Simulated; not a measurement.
# Ta₂ (septet): trial inputs and their diagnosis

2 inputs are run for Ta₂ (septet) as typed; the log has to tell whether the result can be used and what must change.

The runs use an electronic-structure code, Gaussian basis; the settings change from run to run.

17 further runs of the same task are left out: 4 that didn't finish, 13 set aside as unsound or not needed. Runs told in other sessions of the task aren't counted.

## 1. What is computed

The geometry is a PBE0/def2-TZVP stationary point (not a proven minimum). No spin-orbit coupling is included. Elements past krypton take def2 core potentials.

2 atoms, charge 0, spin multiplicity 7.

Atoms are counted from 1 here; the program's logs count them from 0.

Bond lengths: Ta1–Ta2 2.422 Å.

## 2. Input 1

Contents of in.yaml:

```yaml
crystal:
  periodic: [false, false, false]
  atoms:
    - {symbol: Ta, position_ang: [0.050000, 0.000000, 2.421800]}
    - {symbol: Ta, position_ang: [0.000000, 0.000000, 2.421800]}
basis:
  gaussian: {orbitals: def2-mTZVP}
magnetization: {spin_polarized: false, initial_magnetization: 6}
correlation: {active_space: {ras: {orbitals: [2, 6, 56], electrons: 10, max_holes: 2, max_particles: 2}, fixed_orbitals: true}}
output: {forces: true}
```

Launch:

```bash
> dft run in.yaml --threads 1 --pin off --events-out ev --progress --plain --max-ram 2393MiB
```

Log:

```text
Functional definition: HF
  name "HF"
  cite "Fock, Z. Phys. 61, 126 (1930) doi:10.1007/BF01340294"
  parent pbe
  exchange = exact_x
  correlation = 0
827 factors; integrals over basis functions are off by at most 1.1e-5 eV
mean field evaluation 1: about 42265.2812 eV, gradient 3.0e1 eV
mean field evaluation 2: about 42265.2070 eV, gradient 3.0e1 eV
mean field evaluation 4: about 42263.3693 eV, gradient 9.1e-1 eV
mean field evaluation 8: about 42263.3610 eV, gradient 9.1e-3 eV
mean field evaluation 16: about 42263.6375 eV, gradient 1.3e-1 eV
mean field evaluation 32: about 42263.6370 eV, gradient 2.0e-6 eV
mean field evaluation 64: about 42263.4263 eV, gradient 4.0e-1 eV
mean field evaluation 96: about 42263.4973 eV, gradient 3.5e0 eV
mean field evaluation 128: about 42264.1449 eV, gradient 1.8e0 eV
mean field evaluation 160: about 42263.3623 eV, gradient 3.3e-1 eV
a density is far from that of the atoms, so the factors are made again for it
885 factors; integrals over basis functions are off by at most 5.2e-6 eV
mean field evaluation 192: about 42263.6370 eV, gradient 4.3e-3 eV
mean field evaluation 224: about 42263.5048 eV, gradient 9.7e-1 eV
mean field evaluation 256: about 42263.6295 eV, gradient 7.4e-2 eV
mean field evaluation 288: about 42263.4043 eV, gradient 3.6e-1 eV
mean field evaluation 320: about 42263.3628 eV, gradient 1.5e-1 eV
mean field 42263.36096521 eV, 1553.1498683365 hartree, gradient 2.2e-6 eV, S^2 12.000000; 15 other end points of the search recorded, 1 dependent functions left out
reference 42263.36096521 eV, 1553.1498683365 hartree; 16, 10 occupied and 55, 61 virtual orbitals, 885 factors
Error: 10 electrons in 64 orbitals form no window around the highest filled level of the reference
```

Wall time 11 s (1 thread of Arm Neoverse V2, shared host).

Diagnosis: The run stopped with an error. One atom lies on top of another. The shortest distance is 0.05 Å, against 2.42 Å in the geometry of step 1. Fix: restore its position.

## 3. Input 2

Contents of in.yaml:

```yaml
crystal:
  periodic: [false, false, false]
  atoms:
    - {symbol: Ta, position_ang: [0.000000, 0.000000, 0.000000]}
    - {symbol: Ta, position_ang: [0.000000, 0.000000, 1.281617]}
basis:
  gaussian: {orbitals: def2-SVP}
magnetization: {spin_polarized: false, initial_magnetization: 6}
correlation: {method: ccsd_t, electrons: outside_noble_gas, diis_vectors: 2}
accuracy: high
output: {forces: true}
```

Launched as before.

Log, cut to the lines that bear on the results:

```text
Functional definition: HF
  name "HF"
  cite "Fock, Z. Phys. 61, 126 (1930) doi:10.1007/BF01340294"
  parent pbe
[...]
1225 factors; integrals over basis functions are off by at most 3.1e-9 eV
[...]
mean field -2979.49660415 eV, -109.4944806272 hartree, gradient 2.0e-8 eV, S^2 12.000000; 37 other end points of the search recorded, 0 dependent functions left out
[...]
determinant -2979.49660415 eV, -109.4944806272 hartree, with singles and doubles -2983.29946030 eV, -109.6342330132 hartree
determinant -2979.43870024 eV, -109.4923526977 hartree, with singles and doubles -2983.24130289 eV, -109.6320957676 hartree
determinant -2979.33748389 eV, -109.4886330653 hartree, with singles and doubles -2983.30095236 eV, -109.6342878453 hartree
determinant -2979.29950462 eV, -109.4872373531 hartree, with singles and doubles -2983.27547661 eV, -109.6333516285 hartree
[...]
determinant -2979.29950462 eV, -109.4872373531 hartree, with singles and doubles -2983.27586773 eV, -109.6333660021 hartree
[...]
8 core orbitals not correlated: weight in the atoms' cores, before any rotation towards them, 0.958 or more for the frozen orbitals, at most 0.041 for the correlated occupied ones
reference -2979.33748389 eV, -109.4886330653 hartree; 8, 2 occupied and 48, 54 virtual orbitals, 1225 factors
second order -3.91581426 eV of doubles, -0.00909356 eV of singles
cycle   1  -3.96396375 eV  change   -1.9e-6 eV  update   3.5e-6
[...]
cycle  20  -3.96396498 eV  change  -1.7e-10 eV  update   1.1e-9
perturbative correction -0.12190220 eV, -0.0044798232 hartree
[...]
Total energy: -2983.42335106 eV, -109.6387859146 hartree
Atom 0 at     0.000000     0.000000     0.000000 Å, force    -0.000000     0.000000  -363.656486 eV/Å
Atom 1 at     0.000000     0.000000     1.281617 Å, force     0.000000    -0.000000   363.656486 eV/Å
Dipole moment:    -0.000000    -0.000000    -0.000000 e Å
```

Run time: 68 s. Hardware: 1 thread of Arm Neoverse V2, shared host; peak memory 0.48 GiB.

What is wrong: The run converged, which proves nothing about the input. The coordinates are scaled by the bohr-ångström factor. The shortest distance is 1.28 Å, against 2.42 Å in the geometry of step 1. Its energy belongs to another geometry. Fix: restore the coordinates in ångström.

## 4. Summary

```
input                     level                ended                                                   cause  time
    1           CISD/def2-mTZVP  stopped by an error                         one atom lies on top of another  11 s
    2  CCSD(T) on ROHF/def2-SVP            converged  the coordinates are scaled by the bohr-ångström factor  68 s
```

1 stopped by an error, 1 converged. The input that converges on a wrong geometry or spin is the dangerous one: no error points at it, so geometry and ⟨S²⟩ have to be checked.
